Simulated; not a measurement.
# InH3+ (doublet): correlated methods under varied settings at a displaced geometry (v1)

Aim: run InH3+ (doublet) at one geometry under a spread of methods and options, and see what each costs and gives.

The runs use an electronic-structure code, Gaussian basis; the settings change from run to run.

24 further runs of the same task are left out: 8 for a known fault of the program, 1 for a mislabelled method, 4 that didn't finish, 11 set aside as unsound or not needed.

**1. The geometry**

The geometry is a PBE0/def2-TZVP stationary point (not a proven minimum) with its atoms shifted at random (size 0.040 Å). No spin-orbit coupling is included. Elements past krypton take def2 core potentials.

4 atoms, charge 1, spin multiplicity 2.

Atoms are counted from 1 here; the program's logs count them from 0.

Bond lengths: In1–H3 1.720 Å, In1–H4 1.646 Å. Angles: H3–In1–H4 175.5°.

**2. CCSDT(Q) on ROHF/def2-mTZVP**

File in.yaml:

```yaml
crystal:
  periodic: [false, false, false]
  atoms:
    - {symbol: In, position_ang: [0.000080, -0.018853, 0.001313]}
    - {symbol: H, position_ang: [-0.000753, 2.316843, -0.078828]}
    - {symbol: H, position_ang: [0.047211, -0.101186, -1.716235]}
    - {symbol: H, position_ang: [-0.055566, -0.068046, 1.645471]}
basis:
  gaussian: {orbitals: def2-mTZVP}
total_charge: 1
magnetization: {spin_polarized: false, initial_magnetization: 1}
correlation: {method: ccsdt_q, electrons: outside_noble_gas}
```

Launch:

```
$ dft run in.yaml --threads 1 --pin off --events-out ev --progress --plain --max-ram 2393MiB
```

What it wrote (excerpt; [...] marks lines left out):

```text
Functional definition: HF
  name "HF"
  cite "Fock, Z. Phys. 61, 126 (1930) doi:10.1007/BF01340294"
  parent pbe
[...]
941 factors; integrals over basis functions are off by at most 2.4e-7 eV
[...]
mean field -5186.18135927 eV, -190.5886496332 hartree, gradient 8.6e-7 eV, S^2 0.750000; 0 other end points of the search recorded, 0 dependent functions left out
9 core orbitals not correlated: weight in the atoms' cores, before any rotation towards them, 0.992 or more for the frozen orbitals, at most 0.005 for the correlated occupied ones
reference -5186.18135927 eV, -190.5886496332 hartree; 3, 2 occupied and 33, 34 virtual orbitals, 941 factors
second order -1.04911265 eV of doubles, -0.00495842 eV of singles
cycle   1  -1.31671940 eV  change   -2.6e-1 eV  update   5.1e-2
[...]
cycle  16  -1.50992993 eV  change   -2.7e-7 eV  update   2.4e-7
perturbative correction -0.00060167 eV, -0.0000221111 hartree
Total energy: -5187.69189088 eV, -190.6441606459 hartree
```

Wall time 7 s (1 thread of Arm Neoverse V2, shared host).

From the report: correlation -1.5105 eV; T1 0.020; largest double amplitude 0.08.

**3. CCSD(T) on UHF/def2-mTZVP**

Edit in.yaml of step 2 so:

```diff
@@ -10,3 +10,5 @@
 total_charge: 1
-magnetization: {spin_polarized: false, initial_magnetization: 1}
-correlation: {method: ccsdt_q, electrons: outside_noble_gas}
+magnetization: {spin_polarized: true, initial_magnetization: 1}
+correlation: {method: ccsd_t, electrons: valence}
+scf: {lower_state_search: off}
+output: {forces: true}
```

Launched as before.

What it wrote (excerpt; [...] marks lines left out):

```text
Functional definition: HF
  name "HF"
  cite "Fock, Z. Phys. 61, 126 (1930) doi:10.1007/BF01340294"
  parent pbe
[...]
546 factors; integrals over basis functions are off by at most 2.0e-4 eV
[...]
mean field -5186.19092446 eV, -190.5890011474 hartree, gradient 1.7e-6 eV, S^2 0.751878; 0 other end points of the search recorded, 0 dependent functions left out
4 core orbitals not correlated: weight in the atoms' cores, before any rotation towards them, 1.000 or more for the frozen orbitals, at most 0.000 for the correlated occupied ones
reference -5186.19092446 eV, -190.5890011474 hartree; 8, 7 occupied and 33, 34 virtual orbitals, 546 factors
second order -2.65651494 eV of doubles, -0.00000000 eV of singles
cycle   1  -2.89863532 eV  change   -2.4e-1 eV  update   6.1e-2
[...]
cycle  13  -3.12316924 eV  change    2.2e-6 eV  update   1.3e-6
perturbative correction -0.08145269 eV, -0.0029933312 hartree
[...]
Total energy: -5189.39554639 eV, -190.7067688310 hartree
Atom 0 at     0.000080    -0.018853     0.001313 Å, force     0.022153    -0.158478    -1.097785 eV/Å
Atom 1 at    -0.000753     2.316843    -0.078828 Å, force     0.000325     0.208052    -0.005349 eV/Å
Atom 2 at     0.047211    -0.101186    -1.716235 Å, force    -0.001887    -0.006398     0.299115 eV/Å
Atom 3 at    -0.055566    -0.068046     1.645471 Å, force    -0.020591    -0.043176     0.804019 eV/Å
Dipole moment:     0.001532     0.133009     0.001999 e Å
Checks for a lower state left out: starts, cluster_reference, orbital_swaps, neighbouring_geometries, increment
```

Wall time 5.5 s (1 thread of Arm Neoverse V2, shared host).

From the report: ⟨S²⟩ of the determinant 0.752 (pure doublet: 0.75); correlation -3.2046 eV; T1 0.013; largest double amplitude 0.08.

**4. HF/def2-SVPD**

File in.yaml:

```yaml
crystal:
  periodic: [false, false, false]
  atoms:
    - {symbol: In, position_ang: [0.000080, -0.018853, 0.001313]}
    - {symbol: H, position_ang: [-0.000753, 2.316843, -0.078828]}
    - {symbol: H, position_ang: [0.047211, -0.101186, -1.716235]}
    - {symbol: H, position_ang: [-0.055566, -0.068046, 1.645471]}
basis:
  gaussian: {orbitals: def2-SVPD}
total_charge: 1
magnetization: {spin_polarized: false, initial_magnetization: 1}
hamiltonian: {xc: hf}
output: {orbitals: {seedname: orbitals}}
```

Launched as before.

What it wrote:

```text
Functional definition: HF
  name "HF"
  cite "Fock, Z. Phys. 61, 126 (1930) doi:10.1007/BF01340294"
  parent pbe
  exchange = exact_x
  correlation = 0
663 factors; integrals over basis functions are off by at most 3.5e-4 eV
mean field evaluation 1: about -5185.2534 eV, gradient 8.2e0 eV
mean field evaluation 2: about -5185.2593 eV, gradient 8.2e0 eV
mean field evaluation 4: about -5186.1762 eV, gradient 5.1e-1 eV
mean field evaluation 8: about -5186.1782 eV, gradient 2.6e-2 eV
mean field -5186.17823878 eV, -190.5885349571 hartree, gradient 2.0e-5 eV, S^2 0.750000; 0 other end points of the search recorded, 0 dependent functions left out
reference -5186.17823878 eV, -190.5885349571 hartree; 12, 11 occupied and 44, 45 virtual orbitals, 663 factors
Total energy: -5186.17823878 eV, -190.5885349571 hartree
```

Wall time 0.45 s (1 thread of Arm Neoverse V2, shared host).

**5. CASSCF(1,9)/def2-mTZVP**

Edit in.yaml of step 4 so:

```diff
@@ -8,6 +8,6 @@
 basis:
-  gaussian: {orbitals: def2-SVPD}
+  gaussian: {orbitals: def2-mTZVP}
 total_charge: 1
 magnetization: {spin_polarized: false, initial_magnetization: 1}
-hamiltonian: {xc: hf}
-output: {orbitals: {seedname: orbitals}}
+correlation: {active_space: {window: {electrons: 1, orbitals: 9}, states: [{multiplicity: 2, weights: [0.5, 1, 0.5]}], root: 0}}
+accuracy: high
```

The command is unchanged.

What it wrote:

```text
Functional definition: HF
  name "HF"
  cite "Fock, Z. Phys. 61, 126 (1930) doi:10.1007/BF01340294"
  parent pbe
  exchange = exact_x
  correlation = 0
977 factors; integrals over basis functions are off by at most 3.4e-9 eV
mean field evaluation 1: about -5185.1791 eV, gradient 8.4e0 eV
mean field evaluation 2: about -5185.2150 eV, gradient 8.5e0 eV
mean field evaluation 4: about -5186.1761 eV, gradient 5.5e-1 eV
mean field evaluation 8: about -5186.1814 eV, gradient 3.3e-2 eV
mean field -5186.18135928 eV, -190.5886496337 hartree, gradient 7.1e-9 eV, S^2 0.750000; 0 other end points of the search recorded, 0 dependent functions left out
reference -5186.18135928 eV, -190.5886496337 hartree; 12, 11 occupied and 33, 34 virtual orbitals, 977 factors
state -5185.40622037 eV, -190.5601638041 hartree
state -5177.91865770 eV, -190.2850009510 hartree
state -5176.75956598 eV, -190.2424051161 hartree
Total energy: -5185.40622037 eV, -190.5601638041 hartree
```

Run time: 8 s. Hardware: 1 thread of Arm Neoverse V2, shared host.

From the report: 9 determinants; active occupations (of the averaged states) 0.50, 0.25, 0.25, 0.00, 0.00, 0.00, 0.00, 0.00, 0.00.

**6. CCSDT on ROHF/def2-SVP**

Edit in.yaml of step 5 so:

```diff
@@ -8,6 +8,5 @@
 basis:
-  gaussian: {orbitals: def2-mTZVP}
+  gaussian: {orbitals: def2-SVP}
 total_charge: 1
 magnetization: {spin_polarized: false, initial_magnetization: 1}
-correlation: {active_space: {window: {electrons: 1, orbitals: 9}, states: [{multiplicity: 2, weights: [0.5, 1, 0.5]}], root: 0}}
-accuracy: high
+correlation: {method: ccsdt, electrons: outside_noble_gas}
```

Launched as before.

What it wrote (excerpt; [...] marks lines left out):

```text
Functional definition: HF
  name "HF"
  cite "Fock, Z. Phys. 61, 126 (1930) doi:10.1007/BF01340294"
  parent pbe
[...]
874 factors; integrals over basis functions are off by at most 2.1e-7 eV
[...]
mean field -5186.14813561 eV, -190.5874286862 hartree, gradient 1.7e-6 eV, S^2 0.750000; 0 other end points of the search recorded, 0 dependent functions left out
9 core orbitals not correlated: weight in the atoms' cores, before any rotation towards them, 0.992 or more for the frozen orbitals, at most 0.005 for the correlated occupied ones
reference -5186.14813561 eV, -190.5874286862 hartree; 3, 2 occupied and 29, 30 virtual orbitals, 874 factors
second order -1.29296103 eV of doubles, -0.00551636 eV of singles
cycle   1  -1.59571209 eV  change   -3.0e-1 eV  update   4.9e-2
[...]
cycle  16  -1.77647717 eV  change   -2.1e-7 eV  update   2.4e-7
Total energy: -5187.92461278 eV, -190.6527130180 hartree
```

Run time: 3.2 s. Hardware: 1 thread of Arm Neoverse V2, shared host.

From the report: correlation -1.7765 eV; T1 0.018; largest double amplitude 0.08.

**7. CCSDT on ROHF/def2-SVPD**

Edit in.yaml of step 6 so:

```diff
@@ -8,3 +8,3 @@
 basis:
-  gaussian: {orbitals: def2-SVP}
+  gaussian: {orbitals: def2-SVPD}
 total_charge: 1
@@ -12 +12,2 @@
 correlation: {method: ccsdt, electrons: outside_noble_gas}
+output: {forces: true}
```

Same command.

What it wrote (excerpt; [...] marks lines left out):

```text
Functional definition: HF
  name "HF"
  cite "Fock, Z. Phys. 61, 126 (1930) doi:10.1007/BF01340294"
  parent pbe
[...]
1146 factors; integrals over basis functions are off by at most 2.0e-7 eV
[...]
mean field -5186.17829041 eV, -190.5885368546 hartree, gradient 1.9e-6 eV, S^2 0.750000; 0 other end points of the search recorded, 0 dependent functions left out
9 core orbitals not correlated: weight in the atoms' cores, before any rotation towards them, 0.992 or more for the frozen orbitals, at most 0.005 for the correlated occupied ones
reference -5186.17829041 eV, -190.5885368546 hartree; 3, 2 occupied and 44, 45 virtual orbitals, 1146 factors
second order -1.34641951 eV of doubles, -0.00556885 eV of singles
cycle   1  -1.66237115 eV  change   -3.1e-1 eV  update   5.0e-2
[...]
cycle  16  -1.85142417 eV  change   -2.9e-7 eV  update   3.2e-7
[...]
Total energy: -5188.02971458 eV, -190.6565754380 hartree
Atom 0 at     0.000080    -0.018853     0.001313 Å, force     0.020873    -0.131847    -1.092554 eV/Å
Atom 1 at    -0.000753     2.316843    -0.078828 Å, force     0.000400     0.184477    -0.005517 eV/Å
Atom 2 at     0.047211    -0.101186    -1.716235 Å, force    -0.000484    -0.007579     0.269695 eV/Å
Atom 3 at    -0.055566    -0.068046     1.645471 Å, force    -0.020788    -0.045052     0.828376 eV/Å
Dipole moment:     0.001940     0.159678     0.000899 e Å
```

Run time: 53 s. Hardware: 1 thread of Arm Neoverse V2, shared host; peak memory 0.61 GiB.

From the report: correlation -1.8514 eV; T1 0.018; largest double amplitude 0.07.

**8. All runs side by side**

```
                                             level         correlated  functions  energy (eV)    time
                       CCSDT(Q) on ROHF/def2-mTZVP  outside noble gas         45   -5187.6919     7 s
                         CCSD(T) on UHF/def2-mTZVP            valence         45   -5189.3955   5.5 s
                                      HF/def2-SVPD                            56   -5186.1782  0.45 s
CASSCF(1,9)/def2-mTZVP (lowest root of an average)                            45   -5185.4062     8 s
                            CCSDT on ROHF/def2-SVP  outside noble gas         41   -5187.9246   3.2 s
                           CCSDT on ROHF/def2-SVPD  outside noble gas         56   -5188.0297    53 s
```

**9. Summary of results**

| quantity | value |
| --- | --- |
| runs | 6 |
| quickest | HF/def2-SVPD, 0.45 s |
| slowest | CCSDT on ROHF/def2-SVPD, 53 s |

What this shows: Total energies in different bases, with other cores or another treatment of relativity can't be set against each other. CCSDT on ROHF/def2-SVPD took 118 times as long as HF/def2-SVPD; the jobs differ in more than the method.
